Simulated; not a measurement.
# TiSi: symmetry broken, then relaxed

This session takes TiSi and sets out to relax the cell, break the symmetry and see whether a relaxation comes back and disturb the structure and relax it again.

Computed with an electronic-structure code (DFT r2SCAN, scalar-relativistic, plane waves, PAW, unless a step's input says otherwise).

### Step 1. The system as given

It takes space group Amm2 (No. 38, orthorhombic). The conventional cell has a = 3.799 Å, b = 3.613 Å, c = 4.279 Å, α = 90.00°, β = 90.00°, γ = 90.00°. Around Ti (site symmetry mm2) lie 8 Si at 2.62 to 2.90 Å and 4 Ti at 2.80 Å. Si (site symmetry mm2) is surrounded by 8 Ti at 2.62 to 2.90 Å.

Structure file:

```cif
data_structure
_symmetry_space_group_name_H-M 'Amm2'
_symmetry_Int_Tables_number 38
_cell_length_a 3.7989
_cell_length_b 3.6134
_cell_length_c 4.2790
_cell_angle_alpha 90.000
_cell_angle_beta 90.000
_cell_angle_gamma 90.000
_cell_volume 58.74
loop_
_atom_site_label
_atom_site_type_symbol
_atom_site_symmetry_multiplicity
_atom_site_Wyckoff_symbol
_atom_site_fract_x
_atom_site_fract_y
_atom_site_fract_z
_atom_site_occupancy
Ti1 Ti 2 a 0.00000 0.50000 0.54484 1
Si1 Si 2 b 0.50000 0.50000 0.05666 1
```

The structure comes from the Materials Project (structure only).

### Step 2. Probe: one point at the start

File input.yaml:

```yaml
crystal:
  lattice:
    - [3.798949, 0.0, 0.0]
    - [0.0, 1.806697, 2.139481]
    - [0.0, -1.806697, 2.139481]
  atoms:
    - { symbol: Ti, position: [0.0, 0.044836, 0.044836] }
    - { symbol: Si, position: [0.5, 0.556664, 0.556664] }
basis:
  ecutwfc: 500
kpoints:
  mp_grid: { grid: [6, 6, 6] }
hamiltonian:
  xc: r2scan
scf:
  occupations: { method: gaussian, width: 0.1 }
output:
  forces: true
  stress: true
  eigenvalues: true
```

Command:

```sh
dft run input.yaml --threads 1 --pin off --max-ram 2560MiB --backend cpu --events-out ev --progress --plain --runs-dir out
```

What it wrote, shortened:

```text
Warning: RAYON_NUM_THREADS=1 ignored (pool sized by the plan → 1); use --threads N
[...]
Pseudopotentials: kind: paw
Pseudopotential: Ti, paw, valence charge 12, recommended cutoff 500 eV (meta_gga), Ti.paw
Pseudopotential: Si, paw, valence charge 4, recommended cutoff 500 eV (meta_gga), Si.paw
Functional definition: r2SCAN
[...]
Crystal: 2 atoms, lattice volume = 29.369 Å³
Basis set: ecut = 500 eV, 741 PW (Γ), exchange–correlation on 120×96×96 points (64 copies of the dense FFT grid, shifted against one another)
Bands: 12, of which v1, the nominal top of the filled ones, is band 8 counted from 1 (7 counted from 0)
Symmetry: 4 space group operations
Space group: Amm2 (ITA 38), of the structure as read, at distance tolerance 3.1e-5 Å
k-points: 52 of 216 (time reversal used)
[...]
SCF iter   1: F=—  HF=-3144.457260 eV  |F-HF|=—  |Δ(HF+E_count)|=         —  Δρ=1.33e-2  dr2=4.75e-2  dr2_τ=2.16e-2  ethr=1.77e-3  ⟨swp⟩=5.0  Hψ=3586  notcnv=0
[...]
SCF iter   7: F=-3144.497056 eV  HF=-3144.497056 eV  |F-HF|=1.24e-9  |Δ(HF+E_count)|=   9.70e-9  Δρ=3.74e-6  dr2=2.03e-9  dr2_τ=7.65e-11  ethr=4.52e-10  ⟨swp⟩=2.6  Hψ=2062  notcnv=0
[...]
SCF converged after 7 iterations
Free energy (F): -3144.497056 eV
[...]
E sigma→0 (E₀):  -3144.494115 eV
Entropy (-TS):   -0.005883 eV (-2.942 meV/atom)
Fermi energy:    13.258690 eV
[...]
--- Forces (eV/Å), atoms counted from 1 ---
  atom   1  Ti    -0.00000000     0.00000000     0.04686886
  atom   2  Si     0.00000000     0.00000000    -0.04683771
[...]
--- Stress (GPa, compression-positive) ---
       -1.961622      -0.000000      -0.000000
       -0.000000      -0.994982       0.000000
       -0.000000       0.000000      -2.171648
  P = ⅓ Tr σ = -1.7094 GPa (-17.094 kbar)
--- Band table (eV; the first three rows and the last of 52) ---
  k-point 0: bands = ["-45.7295", "-21.0967", "-20.6611", "-20.5594", "0.9266", "10.8340", "11.4956", "12.1225", "15.1079", "15.9695", "16.4898", "18.7566"]
[...]
```

Run time: 5 s. Hardware: 1 thread of Intel Xeon Platinum 8375C at 2.90GHz (Ice Lake), shared host; peak memory 0.44 GiB.

The probe gives pressure -1.7 GPa, largest force 0.05 eV/Å, gap on this mesh none (metal). The gap decides the next run's mesh: 12×16×16 points.

### Step 3. Full relaxation

Changes to input.yaml since step 2:

```diff
@@ -11,3 +11,3 @@
 kpoints:
-  mp_grid: { grid: [6, 6, 6] }
+  mp_grid: { grid: [12, 16, 16] }
 hamiltonian:
@@ -20 +20,6 @@
   eigenvalues: true
+relax:
+  adjacent_minimum: "off"
+  f_tol: 0.005
+  max_steps: 80
+  cell: { stress_tol: 0.05 }
```

Command:

```sh
dft run input.yaml --threads 1 --pin off --max-ram 2560MiB --backend cpu --events-out ev --progress --plain --runs-dir out
```

What it wrote:

```text
Warning: RAYON_NUM_THREADS=1 ignored (pool sized by the plan → 1); use --threads N
Engine: dft, x86_64-unknown-linux-gnu
[... 4 set-up lines as earlier in the session ...]
  parameter k0 = 0.174
  parameter k1 = 0.065
  parameter a1 = 4.9479
  exchange = r2scan_x(k0 = k0, k1 = k1, a1 = a1)
  correlation = r2scan_c
Crystal: 2 atoms, lattice volume = 29.369 Å³
Basis set: ecut = 500 eV, 741 PW (Γ), exchange–correlation on 120×96×96 points (64 copies of the dense FFT grid, shifted against one another)
Bands: 12, of which v1, the nominal top of the filled ones, is band 8 counted from 1 (7 counted from 0)
[... 2 set-up lines as earlier in the session ...]
k-points: 511 of 3072 (time reversal used)
Non-local potential: Ti, projectors of the file, l = 0: 3, l = 1: 2, l = 2: 3, l = 3: 1
Non-local potential: Si, projectors of the file, l = 0: 2, l = 1: 2, l = 2: 2
PAW form: soft (Blöchl's): semilocal exchange-correlation on the pseudo side does not see the compensation charge
PAW frozen core: Ti, regenerated for the run's functional (the file was generated under x = pbe(κ = 0.804, μ = 0.2195149727645171), c = pbe(β = 0.06672455060314922))
PAW frozen core: Si, regenerated for the run's functional (the file was generated under x = pbe(κ = 0.804, μ = 0.2195149727645171), c = pbe(β = 0.06672455060314922))
PAW one-centre angular grid: Ti, 590 points (default); XC on 160 Gauss nodes
PAW one-centre angular grid: Si, 302 points (default); XC on 160 Gauss nodes
Initial density: superposition of atomic densities (neutral atoms: chi_scale 0, normalization atom), corrected by the library's trained network
Initial wavefunctions: pseudopotential atomic-orbital guess
Functional: x = r2scan, c = r2scan; τ floored in thin density (d = 2e-4 eV/Å³)
SCF iter   1: F=—  HF=-3144.463806 eV  |F-HF|=—  |Δ(HF+E_count)|=         —  Δρ=1.37e-2  dr2=5.36e-2  dr2_τ=2.13e-2  ethr=1.77e-3  ⟨swp⟩=5.0  Hψ=34930  notcnv=0
preconditioner: auto → none  [metal: Δε(μ)=0.004 eV  Ē_g=6.718 eV  σ=0.100 eV  W_gap=0.02  n_scr=6 (ndim 8)  ℏωp=19.4 eV  f_vac=0.000  D(μ)=1.27/eV (n_scr^D=6)  sad-step TF]
SCF iter   2: F=—  HF=-3144.501143 eV  |F-HF|=—  |Δ(HF+E_count)|=   3.73e-2  Δρ=4.25e-3  dr2=3.26e-3  dr2_τ=7.76e-4  ethr=3.35e-4  ⟨swp⟩=2.9  Hψ=15856  notcnv=0  defer=8
SCF iter   3: F=—  HF=-3144.501841 eV  |F-HF|=—  |Δ(HF+E_count)|=   6.98e-4  Δρ=1.92e-3  dr2=6.66e-4  dr2_τ=4.58e-5  ethr=2.04e-5  ⟨swp⟩=2.0  Hψ=8296  notcnv=0  defer=8
SCF iter   4: F=—  HF=-3144.502250 eV  |F-HF|=—  |Δ(HF+E_count)|=   4.10e-4  Δρ=7.52e-4  dr2=2.69e-4  dr2_τ=1.26e-5  ethr=4.16e-6  ⟨swp⟩=2.6  Hψ=9588  notcnv=0  defer=8
SCF iter   5: F=—  HF=-3144.502214 eV  |F-HF|=—  |Δ(HF+E_count)|=   3.62e-5  Δρ=1.23e-4  dr2=1.55e-6  dr2_τ=2.36e-7  ethr=1.68e-6  ⟨swp⟩=2.2  Hψ=7527  notcnv=0  defer=8
SCF iter   6: F=—  HF=-3144.502219 eV  |F-HF|=—  |Δ(HF+E_count)|=   5.17e-6  Δρ=1.58e-5  dr2=4.63e-8  dr2_τ=2.32e-9  ethr=6.25e-10  ⟨swp⟩=3.1  Hψ=24844  notcnv=0
SCF iter   7: F=-3144.502219 eV  HF=-3144.502219 eV  |F-HF|=1.36e-9  |Δ(HF+E_count)|=   7.30e-9  Δρ=3.80e-6  dr2=1.76e-9  dr2_τ=8.05e-11  ethr=2.89e-10  ⟨swp⟩=2.2  Hψ=19170  notcnv=0
SCF 1 converged in 7 iterations: F = -3144.502219 eV  dr2 = 1.76e-9
relax step   1: F+E_penalty+E_count = -3144.50221940 eV  Δ(F+E_penalty+E_count) = +0.000e0 eV  max|allowed force component| = 4.343e-2 eV/Å  Δτ_max = 0.0000 Å  P = -1.931 GPa  Ω = 29.369 Å³  (7 SCF iters, dr2 threshold 1.00e-7 eV, accepted)
Crystal: 2 atoms, lattice volume = 28.762 Å³
Basis set: ecut = 500 eV, 729 PW (Γ), exchange–correlation on 120×96×96 points (64 copies of the dense FFT grid, shifted against one another)
Initial density: handed on by an earlier stage of this run
Initial wavefunctions: those handed on with the density
iter 1 solved again at ethr=1.84e-5 eV; its pass at ethr=3.10e-3 eV (dr2=2.95e-3 eV) is discarded
SCF iter   1: F=—  HF=-3144.498719 eV  |F-HF|=—  |Δ(HF+E_count)|=         —  Δρ=2.81e-3  dr2=3.21e-3  dr2_τ=9.40e-3  ethr=1.84e-5  ⟨swp⟩=1.0  Hψ=41283  notcnv=0
preconditioner: auto → none  [metal: Δε(μ)=0.004 eV  Ē_g=6.713 eV  σ=0.100 eV  W_gap=0.02  n_scr=6 (ndim 8)  ℏωp=19.6 eV  f_vac=0.000  D(μ)=1.19/eV (n_scr^D=6)]
SCF iter   2: F=—  HF=-3144.510380 eV  |F-HF|=—  |Δ(HF+E_count)|=   1.17e-2  Δρ=2.38e-3  dr2=2.72e-3  dr2_τ=1.15e-4  ethr=1.84e-5  ⟨swp⟩=2.0  Hψ=9545  notcnv=0
SCF iter   3: F=—  HF=-3144.509877 eV  |F-HF|=—  |Δ(HF+E_count)|=   5.03e-4  Δρ=9.66e-4  dr2=1.45e-4  dr2_τ=1.12e-5  ethr=1.70e-5  ⟨swp⟩=2.1  Hψ=7484  notcnv=0
SCF iter   4: F=—  HF=-3144.509927 eV  |F-HF|=—  |Δ(HF+E_count)|=   4.98e-5  Δρ=4.24e-4  dr2=2.01e-5  dr2_τ=1.82e-6  ethr=9.05e-7  ⟨swp⟩=2.2  Hψ=7670  notcnv=0
SCF iter   5: F=—  HF=-3144.509946 eV  |F-HF|=—  |Δ(HF+E_count)|=   1.87e-5  Δρ=5.86e-5  dr2=3.28e-7  dr2_τ=1.83e-8  ethr=1.26e-7  ⟨swp⟩=2.9  Hψ=9764  notcnv=0
SCF iter   6: F=-3144.509946 eV  HF=-3144.509946 eV  |F-HF|=7.85e-9  |Δ(HF+E_count)|=   3.50e-7  Δρ=1.00e-5  dr2=9.70e-9  dr2_τ=7.08e-10  ethr=1.25e-9  ⟨swp⟩=5.0  Hψ=26835  notcnv=0
SCF 2 converged in 6 iterations: F = -3144.509946 eV  dr2 = 9.70e-9
relax step   2: F+E_penalty+E_count = -3144.50994600 eV  Δ(F+E_penalty+E_count) = -7.727e-3 eV  max|allowed force component| = 3.906e-2 eV/Å  Δτ_max = 0.0082 Å  P = +0.456 GPa  Ω = 28.762 Å³  energy of the carried Pulay correction = +2.060e-4 eV  (6 SCF iters, dr2 threshold 2.00e-7 eV, accepted)
Crystal: 2 atoms, lattice volume = 28.675 Å³
iter 1 solved again at ethr=8.12e-6 eV; its pass at ethr=3.10e-3 eV (dr2=1.30e-3 eV) is discarded
SCF iter   1: F=—  HF=-3144.507424 eV  |F-HF|=—  |Δ(HF+E_count)|=         —  Δρ=2.26e-3  dr2=1.37e-3  dr2_τ=6.12e-3  ethr=8.12e-6  ⟨swp⟩=1.5  Hψ=40403  notcnv=0
preconditioner: auto → none  [metal: Δε(μ)=0.006 eV  Ē_g=6.738 eV  σ=0.100 eV  W_gap=0.03  n_scr=6 (ndim 8)  ℏωp=19.6 eV  f_vac=0.000  D(μ)=1.13/eV (n_scr^D=6)]
SCF iter   2: F=—  HF=-3144.512022 eV  |F-HF|=—  |Δ(HF+E_count)|=   4.60e-3  Δρ=1.43e-3  dr2=8.10e-4  dr2_τ=3.77e-5  ethr=8.12e-6  ⟨swp⟩=2.0  Hψ=9781  notcnv=0
SCF iter   3: F=—  HF=-3144.511920 eV  |F-HF|=—  |Δ(HF+E_count)|=   1.02e-4  Δρ=8.03e-4  dr2=1.37e-4  dr2_τ=8.08e-6  ethr=5.06e-6  ⟨swp⟩=2.3  Hψ=8351  notcnv=0
SCF iter   4: F=—  HF=-3144.511930 eV  |F-HF|=—  |Δ(HF+E_count)|=   9.54e-6  Δρ=3.58e-4  dr2=1.58e-5  dr2_τ=8.78e-7  ethr=8.58e-7  ⟨swp⟩=2.0  Hψ=6923  notcnv=0
SCF iter   5: F=—  HF=-3144.511941 eV  |F-HF|=—  |Δ(HF+E_count)|=   1.08e-5  Δρ=7.12e-5  dr2=5.35e-7  dr2_τ=2.62e-8  ethr=9.86e-8  ⟨swp⟩=2.7  Hψ=9248  notcnv=0
SCF iter   6: F=-3144.511941 eV  HF=-3144.511941 eV  |F-HF|=1.20e-8  |Δ(HF+E_count)|=   4.97e-7  Δρ=1.19e-5  dr2=1.33e-8  dr2_τ=5.98e-10  ethr=1.25e-9  ⟨swp⟩=5.0  Hψ=26845  notcnv=0
SCF 3 converged in 6 iterations: F = -3144.511941 eV  dr2 = 1.33e-8
relax step   3: F+E_penalty+E_count = -3144.51194101 eV  Δ(F+E_penalty+E_count) = -1.995e-3 eV  max|allowed force component| = 1.888e-2 eV/Å  Δτ_max = 0.0093 Å  P = +0.502 GPa  Ω = 28.675 Å³  energy of the carried Pulay correction = +2.358e-4 eV  (6 SCF iters, dr2 threshold 2.00e-7 eV, accepted)
Crystal: 2 atoms, lattice volume = 28.761 Å³
iter 1 solved again at ethr=8.85e-7 eV; its pass at ethr=3.10e-3 eV (dr2=1.42e-4 eV) is discarded
SCF iter   1: F=—  HF=-3144.510885 eV  |F-HF|=—  |Δ(HF+E_count)|=         —  Δρ=9.70e-4  dr2=1.44e-4  dr2_τ=2.10e-3  ethr=8.85e-7  ⟨swp⟩=2.0  Hψ=40685  notcnv=0
preconditioner: auto → none  [metal: Δε(μ)=0.006 eV  Ē_g=6.728 eV  σ=0.100 eV  W_gap=0.03  n_scr=6 (ndim 8)  ℏωp=19.6 eV  f_vac=0.000  D(μ)=1.14/eV (n_scr^D=6)]
SCF iter   2: F=—  HF=-3144.512250 eV  |F-HF|=—  |Δ(HF+E_count)|=   1.37e-3  Δρ=4.10e-4  dr2=2.16e-5  dr2_τ=1.67e-6  ethr=8.85e-7  ⟨swp⟩=2.0  Hψ=10252  notcnv=0
SCF iter   3: F=—  HF=-3144.512266 eV  |F-HF|=—  |Δ(HF+E_count)|=   1.64e-5  Δρ=2.51e-4  dr2=2.15e-5  dr2_τ=9.84e-7  ethr=1.35e-7  ⟨swp⟩=2.3  Hψ=8795  notcnv=0
SCF iter   4: F=—  HF=-3144.512264 eV  |F-HF|=—  |Δ(HF+E_count)|=   1.85e-6  Δρ=1.14e-4  dr2=2.54e-6  dr2_τ=2.21e-7  ethr=1.35e-7  ⟨swp⟩=2.4  Hψ=8370  notcnv=0
SCF iter   5: F=-3144.512265 eV  HF=-3144.512265 eV  |F-HF|=4.03e-8  |Δ(HF+E_count)|=   7.47e-7  Δρ=2.95e-5  dr2=1.19e-7  dr2_τ=7.68e-9  ethr=1.25e-9  ⟨swp⟩=2.9  Hψ=22609  notcnv=0
SCF 4 converged in 5 iterations: F = -3144.512265 eV  dr2 = 1.19e-7
relax step   4: F+E_penalty+E_count = -3144.51226511 eV  Δ(F+E_penalty+E_count) = -3.241e-4 eV  max|allowed force component| = 4.238e-3 eV/Å  Δτ_max = 0.0059 Å  P = +0.009 GPa  Ω = 28.761 Å³  energy of the carried Pulay correction = +2.064e-4 eV  (5 SCF iters, dr2 threshold 2.00e-7 eV, accepted)
Initial wavefunctions: pseudopotential atomic-orbital guess (no wavefunctions were taken with the density)
iter 1 solved again at ethr=5.27e-8 eV; its pass at ethr=3.10e-3 eV (dr2=8.43e-6 eV) is discarded
SCF iter   1: F=—  HF=-3144.512087 eV  |F-HF|=—  |Δ(HF+E_count)|=         —  Δρ=6.54e-5  dr2=2.11e-7  dr2_τ=1.26e-6  ethr=5.27e-8  ⟨swp⟩=2.8  Hψ=49859  notcnv=0
preconditioner: auto → none  [metal: Δε(μ)=0.007 eV  Ē_g=6.730 eV  σ=0.100 eV  W_gap=0.04  n_scr=6 (ndim 8)  ℏωp=19.6 eV  f_vac=0.000  D(μ)=1.14/eV (n_scr^D=6)]
SCF iter   2: F=—  HF=-3144.512086 eV  |F-HF|=—  |Δ(HF+E_count)|=   4.74e-7  Δρ=3.55e-5  dr2=1.37e-7  dr2_τ=5.67e-8  ethr=1.32e-9  ⟨swp⟩=2.1  Hψ=9306  notcnv=0
SCF iter   3: F=—  HF=-3144.512087 eV  |F-HF|=—  |Δ(HF+E_count)|=   8.27e-8  Δρ=2.15e-5  dr2=9.94e-8  dr2_τ=1.40e-8  ethr=8.55e-10  ⟨swp⟩=2.5  Hψ=9026  notcnv=0
SCF iter   4: F=—  HF=-3144.512087 eV  |F-HF|=—  |Δ(HF+E_count)|=   1.61e-8  Δρ=1.91e-6  dr2=4.98e-10  dr2_τ=6.30e-11  ethr=6.21e-10  ⟨swp⟩=2.7  Hψ=8987  notcnv=0
SCF iter   5: F=—  HF=-3144.512087 eV  |F-HF|=—  |Δ(HF+E_count)|=  3.63e-10  Δρ=9.09e-7  dr2=6.99e-11  dr2_τ=9.36e-12  ethr=3.11e-12  ⟨swp⟩=2.5  Hψ=10006  notcnv=0
SCF iter   6: F=-3144.512087 eV  HF=-3144.512087 eV  |F-HF|=1.82e-12  |Δ(HF+E_count)|=  8.37e-11  Δρ=1.74e-7  dr2=2.44e-12  dr2_τ=6.51e-13  ethr=1.00e-12  ⟨swp⟩=5.4  Hψ=22858  notcnv=0
SCF 5 converged in 6 iterations: F = -3144.512087 eV  dr2 = 2.44e-12
relax step   5: F+E_penalty+E_count = -3144.51208660 eV  Δ(F+E_penalty+E_count) = +1.785e-4 eV  max|allowed force component| = 4.519e-3 eV/Å  Δτ_max = 0.0000 Å  P = +0.004 GPa  Ω = 28.761 Å³  stress off target by 4.09e-2 GPa  SCF on the basis re-selected at this cell (its energy is not comparable with the rows above)  (6 SCF iters)
basis re-selected at this cell: Δ(F+E_penalty+E_count) = +1.785e-4 eV, ΔP = -0.005 GPa vs the last step (what re-selecting the basis moved, of the pressure what is left beyond the Pulay correction that the steps carried, after the strain that the cell walked since its last selection, with what the two solves' SCF thresholds leave and, on support functions, any second-order correction that the steps lacked; it is no measure of the basis error at this ecutwfc). This SCF's stress stands 4.09e-2 GPa from its target on what of the cell is left free (relax.cell.stress_tol is 5.00e-2 GPa) and its largest allowed force component is 4.52e-3 eV/Å (relax.f_tol is 5.00e-3 eV/Å): within both
SCF converged after 6 iterations
Free energy (F): -3144.512087 eV
Harris-Foulkes:  -3144.512087 eV  (|F-HF|=1.82e-12)
Internal energy: -3144.506403 eV  (E = F + TS)
E sigma→0 (E₀):  -3144.509245 eV
Entropy (-TS):   -0.005684 eV (-2.842 meV/atom)
Fermi energy:    13.744971 eV
--- Per-component energies (eV) ---
  E_band       = -138.311361
  E_kinetic    = 317.761847
  E_local      = -948.883594  (includes V_loc(G=0)·N_el)
  E_nonlocal   = 32.290333
  E_hartree    = 409.508729
  E_xc         = -146.646881
  E_vxc        = -186.101951  (∫ρ·V_xc dr)
  E_paw        = -1576.857867  (= ΣΔE_a)
  E_vpaw       = -183.738890  (= ΣTr[D̂ρ^β])
  E_aug_tail   = 0.000103  (compensation charges beyond the density's cutoff)
  E_vtau       = 11.343363  (kinetic-family band-sum trace: ∫τ·v_τ [+ j·A + Jᵃ·Aᵃ] dr)
  E_ewald      = -1231.349183
  E_core_change = -0.329890  (= ΣΔE_core)
  E_smearing   = -0.005684  (= −TS)
  E_closure    = 0.000000  (closes the sum)
  Σ components = -3144.512087   (vs F -3144.512087, Δ=0.00e0)
--- Forces (eV/Å), atoms counted from 1 ---
  atom   1  Ti     0.00000000    -0.00000000     0.00451439
  atom   2  Si    -0.00000000     0.00000000    -0.00452426
  max |Σ_I F_I| component: 9.87e-6 eV/Å
--- Stress (GPa, compression-positive) ---
        0.040855       0.000000       0.000000
        0.000000      -0.034943       0.000000
        0.000000       0.000000       0.005567
  P = ⅓ Tr σ = 0.0038 GPa (0.038 kbar)
--- Band table (eV; the first three rows and the last of 511) ---
  k-point 0: bands = ["-45.3432", "-20.7147", "-20.2413", "-20.1388", "1.0946", "11.0681", "11.6392", "12.3294", "15.6157", "16.3151", "17.1267", "19.4060"]
  k-point 1: bands = ["-45.3401", "-20.7115", "-20.2540", "-20.1497", "1.1795", "11.1364", "11.5940", "12.3358", "15.6808", "16.3258", "17.0155", "18.8575"]
  k-point 2: bands = ["-45.3312", "-20.7025", "-20.3057", "-20.1648", "1.4324", "11.3198", "11.4678", "12.3080", "15.8570", "16.3740", "16.7410", "17.6137"]
  k-point 510: bands = ["-45.1819", "-20.7647", "-20.6862", "-20.5865", "8.5314", "9.6527", "9.9520", "10.7261", "16.0840", "16.2389", "16.5079", "18.0693"]
--- Relaxed structure (4 steps of the walk, 4 accepted, 1 SCFs on fresh bases) ---
  F+E_penalty+E_count = -3144.51208660 eV   max|allowed force component| = 4.519e-3 eV/Å   (the final SCF, on the basis selected at the relaxed cell)
  cell:  # Å, volume = 28.7610 Å³
    - [3.8127853736401125, -1.1488405366870868e-18, 5.460834697383461e-18]
    - [2.5290535166651915e-18, 1.8165394082985808, 2.076286885313785]
    - [3.621780347749766e-18, -1.8165394082985808, 2.076286885313785]
  atoms:
    - { symbol: Ti, position: [-3.4303849220459763e-19, 0.05032240235570888, 0.05032240235570888] }
    - { symbol: Si, position: [0.49999999999999994, 0.5511775976442911, 0.5511775976442911] }
```

Run time: 2.9 min. Hardware: 1 thread of Intel Xeon Platinum 8375C at 2.90GHz (Ice Lake), shared host; peak memory 0.74 GiB.

Relaxation path:

```csv
step,E - E(step 1) (eV/cell),largest force component (eV/Å),pressure (GPa),volume (Å³)
1,0.0000,0.0434,-1.93,29.37
2,-0.0077,0.0391,0.46,28.76
3,-0.0097,0.0189,0.50,28.68
4,-0.0100,0.0042,0.01,28.76
5,-0.0099,0.0045,0.00,28.76
```

Step 1 is the start. Step 5 repeats the geometry before it on a plane-wave basis chosen anew for that cell, so its energy need not be comparable with the rows above.

Lengths and angles in the start's conventional setting:

|  | before | after | change |
| --- | --- | --- | --- |
| a (Å) | 3.799 | 3.813 | +0.4 % |
| b (Å) | 3.613 | 3.633 | +0.5 % |
| c (Å) | 4.279 | 4.153 | -3.0 % |
| volume (Å³/atom) | 14.68 | 14.38 | -2.1 % |
| shortest distance (Å) | 2.622 | 2.633 | +0.4 % |
| space group (0.01 Å) | Amm2 | Cmmm | changed |

The run keeps the 4 symmetry operations of the start, so it could not have lowered the symmetry.

### Step 4. Zero of the scan

File input.yaml:

```yaml
crystal:
  lattice:
    - [0.0, 3.6330788166, 0.0]
    - [-3.8127853736, 0.0, 0.0]
    - [0.0, 0.0, 4.1525737706]
  atoms:
    - { symbol: Ti, position: [0.0, 0.0, 0.0503224024] }
    - { symbol: Ti, position: [0.5, 0.0, 0.5503224024] }
    - { symbol: Si, position: [0.0, 0.5, 0.5511775976] }
    - { symbol: Si, position: [0.5, 0.5, 0.0511775976] }
basis:
  ecutwfc: 500
kpoints:
  mp_grid: { grid: [10, 10, 8] }
hamiltonian:
  xc: r2scan
scf:
  occupations: { method: gaussian, width: 0.15 }
output:
  forces: true
  stress: true
  eigenvalues: true
```

Command:

```sh
dft run input.yaml --threads 1 --pin off --max-ram 2560MiB --backend cpu --events-out ev --progress --plain --runs-dir out
```

What it wrote, shortened:

```text
Warning: RAYON_NUM_THREADS=1 ignored (pool sized by the plan → 1); use --threads N
[...]
[... 4 set-up lines as earlier in the session ...]
[...]
Crystal: 4 atoms, lattice volume = 57.522 Å³
Basis set: ecut = 500 eV, 1463 PW (Γ), exchange–correlation on 108×120×128 points (64 copies of the dense FFT grid, shifted against one another)
Bands: 20, of which v1, the nominal top of the filled ones, is band 16 counted from 1 (15 counted from 0)
Symmetry: 8 space group operations
Space group: Amm2 (ITA 38), of the structure as read, at distance tolerance 3.9e-5 Å
k-points: 180 of 800 (time reversal used)
[...]
SCF converged after 7 iterations
Free energy (F): -6289.032566 eV
[...]
E sigma→0 (E₀):  -6289.020458 eV
Entropy (-TS):   -0.024216 eV (-6.054 meV/atom)
Fermi energy:    13.760074 eV
[...]
--- Forces (eV/Å), atoms counted from 1 ---
  atom   1  Ti     0.00000000     0.00000000     0.00470478
  atom   2  Ti     0.00000000     0.00000000     0.00470478
  atom   3  Si     0.00000000    -0.00000000    -0.00470133
  atom   4  Si     0.00000000    -0.00000000    -0.00470133
[...]
--- Stress (GPa, compression-positive) ---
       -0.031583       0.000000       0.000000
        0.000000       0.355827      -0.000000
        0.000000      -0.000000      -0.364355
  P = ⅓ Tr σ = -0.0134 GPa (-0.134 kbar)
--- Band table (eV; the first three rows and the last of 180) ---
  k-point 0: bands = ["-45.3375", "-45.1775", "-20.7628", "-20.7133", "-20.6824", "-20.5578", "-20.2331", "-20.1316", "1.0928", "7.7151", "9.6751", "11.0699", "11.6387", "11.7910", "12.3340", "12.4117", "12.8369", "13.3308", "15.6183", "16.3198"]
[...]
```

It took 39 s on 1 thread of Intel Xeon Platinum 8375C at 2.90GHz (Ice Lake), shared host; peak memory 0.6 GiB.

The cell is repeated 2 times, 4 atoms in all. The reference gives a free energy of -6289.0326 eV, pressure -0.01 GPa, largest force 0.005 eV/Å and gap on the mesh none (metal).

### Step 5. The disturbance

A zone-boundary wave of random shape, sigma 0.1 Å. Displacements in the unstrained cell, with the mean shift removed:

| atom | ux (Å) | uy (Å) | uz (Å) |
| --- | --- | --- | --- |
| Ti1 | 0.049 | 0.082 | -0.097 |
| Ti2 | -0.049 | -0.082 | 0.097 |
| Si3 | 0.070 | -0.094 | -0.184 |
| Si4 | -0.070 | 0.094 | 0.184 |

(Continued in part 2 of 2.)
